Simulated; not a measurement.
# C₄H₁₁B: a spread of methods and bases, part 2 of 2

Gaussian basis; the settings change from run to run. Earlier steps stand in the parts before.

### 7 wB97/def2-mTZVP

Options: relativity set to scalar.

Input file in.yaml:

```yaml
crystal:
  periodic: [false, false, false]
  atoms:
    - {symbol: B, position_ang: [-0.366311, 1.900103, 1.160509]}
    - {symbol: C, position_ang: [0.202388, 0.471603, 0.979902]}
    - {symbol: C, position_ang: [0.260715, -0.116740, -0.427075]}
    - {symbol: C, position_ang: [1.082482, -1.396379, -0.469761]}
    - {symbol: C, position_ang: [-1.144903, -0.356793, -0.959088]}
    - {symbol: H, position_ang: [-0.629181, 2.312168, 2.254981]}
    - {symbol: H, position_ang: [-0.491829, 2.645378, 0.227880]}
    - {symbol: H, position_ang: [1.228714, 0.590284, 1.382761]}
    - {symbol: H, position_ang: [-0.256492, -0.238623, 1.681863]}
    - {symbol: H, position_ang: [0.744236, 0.623593, -1.077293]}
    - {symbol: H, position_ang: [1.134341, -1.805208, -1.482412]}
    - {symbol: H, position_ang: [0.637873, -2.161868, 0.174644]}
    - {symbol: H, position_ang: [2.105226, -1.225363, -0.123259]}
    - {symbol: H, position_ang: [-1.675729, -1.081004, -0.332107]}
    - {symbol: H, position_ang: [-1.125312, -0.751442, -1.978079]}
    - {symbol: H, position_ang: [-1.729215, 0.567691, -0.969166]}
basis:
  gaussian: {orbitals: def2-mTZVP}
hamiltonian: {xc: {name: wB97}, pseudopotentials: {relativity: scalar}}
output: {forces: true}
```

Run with:

```
> dft run in.yaml --threads 4 --pin off --events-out ev --progress --plain --max-ram 10444MiB
```

What it wrote:

```text
Functional definition: wB97
  name "wB97"
  cite "Chai & Head-Gordon, J. Chem. Phys. 128, 084106 (2008) doi:10.1063/1.2834918"
  cite "Becke, J. Chem. Phys. 107, 8554 (1997) doi:10.1063/1.475007"
  parameter omega = 0.4/bohr
  parameter cx1 = 1.13116
  parameter cx2 = -2.74915
  parameter cx3 = 12.0900
  parameter cx4 = -5.71642
  parameter css1 = -2.55352
  parameter css2 = 11.8926
  parameter css3 = -26.9452
  parameter css4 = 17.0927
  parameter cos1 = 3.99051
  parameter cos2 = -17.0066
  parameter cos3 = 1.07292
  parameter cos4 = 8.88211
  # The coefficients of nought are those of the uniform gas.
  exchange = spin_sum(e_x_unif_sr(omega)*poly(b97_u_x, 1, cx1, cx2, cx3, cx4)) + exact_x_lr(omega)
  correlation = spin_sum(e_c_pw_same_spin*poly(b97_u_same, 1, css1, css2, css3, css4))
      + integral(e_c_pw_opposite_spin*poly(b97_u_opposite, 1, cos1, cos2, cos3, cos4))
1394 factors; their error is unknown
467 factors; integrals over basis functions are off by at most 1.6e-5 eV
mean field evaluation 1: about -5000.9318 eV, gradient 4.4e1 eV
mean field evaluation 2: about -5003.6412 eV, gradient 3.0e1 eV
mean field evaluation 4: about -5005.6533 eV, gradient 1.2e0 eV
mean field evaluation 8: about -5005.5536 eV, gradient 5.5e-1 eV
mean field evaluation 16: about -5005.5543 eV, gradient 3.3e-5 eV
mean field -5005.55425245 eV, -183.9507258910 hartree, gradient 1.3e-5 eV, S^2 0.000000; 0 other end points of the search recorded, 0 dependent functions left out
the calculation of the forces begins
reference -5005.55423954 eV, -183.9507254166 hartree; 20, 20 occupied and 108, 108 virtual orbitals, 1394 factors
Total energy: -5005.55423954 eV, -183.9507254166 hartree
Relativity: scalar
Atom 0 at    -0.366311     1.900103     1.160509 Å, force    -0.145432     0.238546     0.014739 eV/Å
Atom 1 at     0.202388     0.471603     0.979902 Å, force     0.175620    -0.150570     0.161202 eV/Å
Atom 2 at     0.260715    -0.116740    -0.427075 Å, force     0.041335     0.099848    -0.049578 eV/Å
Atom 3 at     1.082482    -1.396379    -0.469761 Å, force     0.041096    -0.075596     0.008215 eV/Å
Atom 4 at    -1.144903    -0.356793    -0.959088 Å, force    -0.070724    -0.021554    -0.027091 eV/Å
Atom 5 at    -0.629181     2.312168     2.254981 Å, force     0.002926     0.005854    -0.001927 eV/Å
Atom 6 at    -0.491829     2.645378     0.227880 Å, force    -0.002626     0.000087    -0.009099 eV/Å
Atom 7 at     1.228714     0.590284     1.382761 Å, force    -0.008974    -0.052622    -0.035004 eV/Å
Atom 8 at    -0.256492    -0.238623     1.681863 Å, force    -0.016020    -0.023618    -0.019161 eV/Å
Atom 9 at     0.744236     0.623593    -1.077293 Å, force     0.014489     0.014912    -0.022797 eV/Å
Atom 10 at     1.134341    -1.805208    -1.482412 Å, force     0.004416    -0.011913    -0.025736 eV/Å
Atom 11 at     0.637873    -2.161868     0.174644 Å, force    -0.016073    -0.019369     0.019130 eV/Å
Atom 12 at     2.105226    -1.225363    -0.123259 Å, force     0.027004     0.000240     0.006517 eV/Å
Atom 13 at    -1.675729    -1.081004    -0.332107 Å, force    -0.012577    -0.019780     0.019427 eV/Å
Atom 14 at    -1.125312    -0.751442    -1.978079 Å, force    -0.008481    -0.008135    -0.028977 eV/Å
Atom 15 at    -1.729215     0.567691    -0.969166 Å, force    -0.025978     0.023671    -0.009861 eV/Å
Dipole moment:     0.070535    -0.099871    -0.015443 e Å
```

Run time: 4.5 s. Hardware: 4 threads of Arm Neoverse V1, shared host; peak memory 0.28 GiB.

Largest force 0.282 eV/Å, dipole 0.59 D.

### 8 B2GP-PLYP/def2-TZVP

Set apart from the defaults: charge +1, multiplicity 2, finite nuclei.

Edit in.yaml of step 7 so:

```diff
@@ -20,4 +20,6 @@
 basis:
-  gaussian: {orbitals: def2-mTZVP}
-hamiltonian: {xc: {name: wB97}, pseudopotentials: {relativity: scalar}}
+  gaussian: {orbitals: def2-TZVP, nuclear_model: gaussian}
+total_charge: 1
+magnetization: {spin_polarized: true, initial_magnetization: 1}
+hamiltonian: {xc: {name: B2GP-PLYP}}
 output: {forces: true}
```

Same command.

What it wrote:

```text
Functional definition: B2GP-PLYP
  name "B2GP-PLYP"
  cite "Karton, Tarnopolsky, Lamère, Schatz & Martin, J. Phys. Chem. A 112, 12868 (2008) doi:10.1021/jp801805p"
  cite "Becke, Phys. Rev. A 38, 3098 (1988) doi:10.1103/PhysRevA.38.3098"
  cite "Lee, Yang & Parr, Phys. Rev. B 37, 785 (1988) doi:10.1103/PhysRevB.37.785"
  parameter a = 0.65
  parameter c = 0.36
  exchange = (1 - a)*b88_x + a*exact_x
  correlation = (1 - c)*lyp_c + c*(mp2_os + mp2_ss)
1534 factors; integrals over basis functions are off by at most 1.2e-3 eV
mean field evaluation 1: about -4965.3386 eV, gradient 5.2e1 eV
mean field evaluation 2: about -4965.4643 eV, gradient 5.2e1 eV
mean field evaluation 4: about -4977.4142 eV, gradient 1.4e1 eV
mean field evaluation 8: about -4978.8776 eV, gradient 1.5e0 eV
mean field evaluation 16: about -4979.1320 eV, gradient 6.7e-1 eV
mean field evaluation 32: about -4979.2233 eV, gradient 5.8e-1 eV
mean field evaluation 64: about -4957.7676 eV, gradient 4.3e1 eV
mean field -4979.34913778 eV, -182.9877056892 hartree, gradient 4.4e-6 eV, S^2 0.761535; 8 other end points of the search recorded, 0 dependent functions left out
5 core orbitals not correlated: weight in the atoms' cores, before any rotation towards them, 1.000 or more for the frozen orbitals, at most 0.000 for the correlated occupied ones
reference -4979.34927428 eV, -182.9877107055 hartree; 15, 14 occupied and 201, 202 virtual orbitals, 1534 factors
second order -23.99774379 eV of doubles, -0.00000000 eV of singles
the calculation of the forces begins
mean field evaluation 96: about -4979.2487 eV, gradient 3.1e-1 eV
Total energy: -4987.98846204 eV, -183.3051949999 hartree
Atom 0 at    -0.366311     1.900103     1.160509 Å, force    -0.633025     2.980488    -1.709993 eV/Å
Atom 1 at     0.202388     0.471603     0.979902 Å, force     2.168650    -4.448894     1.232272 eV/Å
Atom 2 at     0.260715    -0.116740    -0.427075 Å, force    -2.904573     4.039042    -1.894098 eV/Å
Atom 3 at     1.082482    -1.396379    -0.469761 Å, force     1.777793    -2.259544     2.114505 eV/Å
Atom 4 at    -1.144903    -0.356793    -0.959088 Å, force     0.029594    -0.778160    -0.076642 eV/Å
Atom 5 at    -0.629181     2.312168     2.254981 Å, force     0.157066    -0.875296     0.445772 eV/Å
Atom 6 at    -0.491829     2.645378     0.227880 Å, force     0.104973    -0.485370     0.210932 eV/Å
Atom 7 at     1.228714     0.590284     1.382761 Å, force    -0.175977     0.602960     0.265216 eV/Å
Atom 8 at    -0.256492    -0.238623     1.681863 Å, force    -0.104657     0.276897    -0.003753 eV/Å
Atom 9 at     0.744236     0.623593    -1.077293 Å, force     0.059807    -0.284169     0.021166 eV/Å
Atom 10 at     1.134341    -1.805208    -1.482412 Å, force    -0.515652     0.701360    -0.374100 eV/Å
Atom 11 at     0.637873    -2.161868     0.174644 Å, force     0.057928     0.156812    -0.108184 eV/Å
Atom 12 at     2.105226    -1.225363    -0.123259 Å, force    -0.206835     0.068783    -0.031142 eV/Å
Atom 13 at    -1.675729    -1.081004    -0.332107 Å, force     0.073943     0.103480    -0.090683 eV/Å
Atom 14 at    -1.125312    -0.751442    -1.978079 Å, force    -0.047733     0.162778     0.108554 eV/Å
Atom 15 at    -1.729215     0.567691    -0.969166 Å, force     0.158697     0.038832    -0.109821 eV/Å
Dipole moment:     0.161444     0.173915     0.303751 e Å
```

Wall time 42 s (4 threads of Arm Neoverse V1, shared host); peak memory 1.1 GiB.

Largest force 5.323 eV/Å, ⟨S²⟩ 0.762.

### 9 wB97M-V/6-31G*

Set apart from the defaults: high accuracy.

Edit in.yaml of step 8 so:

```diff
@@ -20,6 +20,4 @@
 basis:
-  gaussian: {orbitals: def2-TZVP, nuclear_model: gaussian}
-total_charge: 1
-magnetization: {spin_polarized: true, initial_magnetization: 1}
-hamiltonian: {xc: {name: B2GP-PLYP}}
-output: {forces: true}
+  gaussian: {orbitals: "6-31G*"}
+hamiltonian: {xc: {name: wB97M-V}}
+accuracy: high
```

Launched as before.

What it wrote:

```text
Functional definition: wB97M-V
  name "wB97M-V"
  cite "Mardirossian & Head-Gordon, J. Chem. Phys. 144, 214110 (2016) doi:10.1063/1.4952647"
  cite "Becke, J. Chem. Phys. 107, 8554 (1997) doi:10.1063/1.475007"
  cite "Vydrov & Van Voorhis, J. Chem. Phys. 133, 244103 (2010) doi:10.1063/1.3521275"
  # Of w^i u^j: cxij and so on, Table III.
  parameter omega = 0.3/bohr
  parameter cx = 0.15
  parameter cx01 = 1.007
  parameter cx10 = 0.259
  parameter css00 = 0.443
  parameter css04 = -1.437
  parameter css10 = -4.535
  parameter css20 = -3.390
  parameter css43 = 4.278
  parameter cos00 = 1.000
  parameter cos10 = 1.358
  parameter cos20 = 2.924
  parameter cos21 = -8.812
  parameter cos60 = -1.390
  parameter cos61 = 9.142
  parameter b = 6.0
  parameter c = 0.01
  gx(w, u) = 1 - cx + cx01*u + cx10*w
  gss(w, u) = css00 + css04*u^4 + css10*w + css20*w^2 + css43*w^4*u^3
  gos(w, u) = cos00 + cos10*w + (cos20 + cos21*u)*w^2 + (cos60 + cos61*u)*w^6
  exchange = spin_sum(e_x_unif_sr(omega)*gx(b97_w, b97_u_x)) + cx*exact_x_sr(omega) + exact_x_lr(omega)
  correlation = spin_sum(e_c_pw_mod_same_spin*gss(b97_w, b97_u_same))
      + integral(e_c_pw_mod_opposite_spin*gos(b97_w_opposite, b97_u_opposite)) + vv10(b, c)
2455 factors; integrals over basis functions are off by at most 3.0e-9 eV
422 factors; integrals over basis functions are off by at most 2.2e-9 eV
mean field evaluation 1: about -4996.4059 eV, gradient 3.8e1 eV
mean field evaluation 2: about -4998.1403 eV, gradient 2.7e1 eV
mean field evaluation 4: about -4999.8670 eV, gradient 9.4e-1 eV
mean field evaluation 8: about -5000.0317 eV, gradient 5.2e-2 eV
mean field evaluation 16: about -5000.0317 eV, gradient 3.0e-5 eV
mean field -5000.03168358 eV, -183.7477752284 hartree, gradient 4.9e-8 eV, S^2 0.000000; 0 other end points of the search recorded, 0 dependent functions left out
reference -5000.03168743 eV, -183.7477753698 hartree; 20, 20 occupied and 77, 77 virtual orbitals, 2455 factors
Total energy: -5000.03168743 eV, -183.7477753698 hartree
```

It took 36 s on 4 threads of Arm Neoverse V1, shared host; peak memory 0.77 GiB.

### 10 wB97M-V/def2-TZVPD

This run has relativity set to scalar.

Edit in.yaml of step 9 so:

```diff
@@ -20,4 +20,3 @@
 basis:
-  gaussian: {orbitals: "6-31G*"}
-hamiltonian: {xc: {name: wB97M-V}}
-accuracy: high
+  gaussian: {orbitals: def2-TZVPD}
+hamiltonian: {xc: {name: wB97M-V}, pseudopotentials: {relativity: scalar}}
```

The command is unchanged.

What it wrote:

```text
Functional definition: wB97M-V
  name "wB97M-V"
  cite "Mardirossian & Head-Gordon, J. Chem. Phys. 144, 214110 (2016) doi:10.1063/1.4952647"
  cite "Becke, J. Chem. Phys. 107, 8554 (1997) doi:10.1063/1.475007"
  cite "Vydrov & Van Voorhis, J. Chem. Phys. 133, 244103 (2010) doi:10.1063/1.3521275"
  # Of w^i u^j: cxij and so on, Table III.
  parameter omega = 0.3/bohr
  parameter cx = 0.15
  parameter cx01 = 1.007
  parameter cx10 = 0.259
  parameter css00 = 0.443
  parameter css04 = -1.437
  parameter css10 = -4.535
  parameter css20 = -3.390
  parameter css43 = 4.278
  parameter cos00 = 1.000
  parameter cos10 = 1.358
  parameter cos20 = 2.924
  parameter cos21 = -8.812
  parameter cos60 = -1.390
  parameter cos61 = 9.142
  parameter b = 6.0
  parameter c = 0.01
  gx(w, u) = 1 - cx + cx01*u + cx10*w
  gss(w, u) = css00 + css04*u^4 + css10*w + css20*w^2 + css43*w^4*u^3
  gos(w, u) = cos00 + cos10*w + (cos20 + cos21*u)*w^2 + (cos60 + cos61*u)*w^6
  exchange = spin_sum(e_x_unif_sr(omega)*gx(b97_w, b97_u_x)) + cx*exact_x_sr(omega) + exact_x_lr(omega)
  correlation = spin_sum(e_c_pw_mod_same_spin*gss(b97_w, b97_u_same))
      + integral(e_c_pw_mod_opposite_spin*gos(b97_w_opposite, b97_u_opposite)) + vv10(b, c)
1422 factors; their error is unknown
629 factors; integrals over basis functions are off by at most 3.6e-6 eV
mean field evaluation 1: about -4997.1497 eV, gradient 5.3e1 eV
mean field evaluation 2: about -4999.8126 eV, gradient 4.1e1 eV
mean field evaluation 4: about -5003.7685 eV, gradient 1.6e0 eV
mean field evaluation 8: about -5003.7851 eV, gradient 6.3e-2 eV
mean field evaluation 16: about -5003.7326 eV, gradient 1.2e-4 eV
mean field -5003.73259732 eV, -183.8837812997 hartree, gradient 4.0e-5 eV, S^2 0.000000; 0 other end points of the search recorded, 0 dependent functions left out
reference -5003.73267324 eV, -183.8837840897 hartree; 20, 20 occupied and 264, 264 virtual orbitals, 1422 factors
Total energy: -5003.73267324 eV, -183.8837840897 hartree
Relativity: scalar
```

Wall time 14 s (4 threads of Arm Neoverse V1, shared host); peak memory 0.91 GiB.

### 11 All runs side by side

| level | charge | multiplicity | geometry | functions | energy (eV) | time |
| --- | --- | --- | --- | --- | --- | --- |
| PBE0-DH/def2-SVPD | -1 | 2 | shaken | 188 | -4989.422 | 13 s |
| wB97X/aug-cc-pVDZ | 0 | 1 | relaxed | 214 | -5002.716 | 7 s |
| RPBE/x2c-TZVPPall | -1 | 2 | relaxed | 309 | -5006.902 | 8.5 s |
| r2SCAN/STO-3G | 0 | 1 | shaken | 36 | -4928.142 | 2.2 s |
| rPW86-PBE/def2-TZVP | 0 | 1 | relaxed | 221 | -5017.330 | 5.5 s |
| wB97/def2-mTZVP | 0 | 1 | relaxed | 128 | -5005.554 | 4.5 s |
| B2GP-PLYP/def2-TZVP | 1 | 2 | relaxed | 221 | -4987.988 | 42 s |
| wB97M-V/6-31G* | 0 | 1 | relaxed | 97 | -5000.032 | 36 s |
| wB97M-V/def2-TZVPD | 0 | 1 | relaxed | 284 | -5003.733 | 14 s |

### 12 Results

The summary covers parts 1 to 2.

| quantity | value |
| --- | --- |
| runs | 9 |
| quickest | r2SCAN/STO-3G, 2.2 s |
| slowest | B2GP-PLYP/def2-TZVP, 42 s |
| spread of total energies, same state and geometry | 17.3 eV |
| dipole, same state and geometry | 0.59 to 0.62 D |

In words: B2GP-PLYP/def2-TZVP took 19 times as long as r2SCAN/STO-3G. The jobs differ in tasks and options as well as level. Total energies at one charge and spin differ by 17 eV between levels, so only differences within one level mean anything. At the PBE0-D4/def2-TZVP geometry and in the same state, runs without warnings or point charges leave forces up to 0.28 eV/Å (wB97/def2-mTZVP), against 24.5 eV/Å where the atoms were moved.
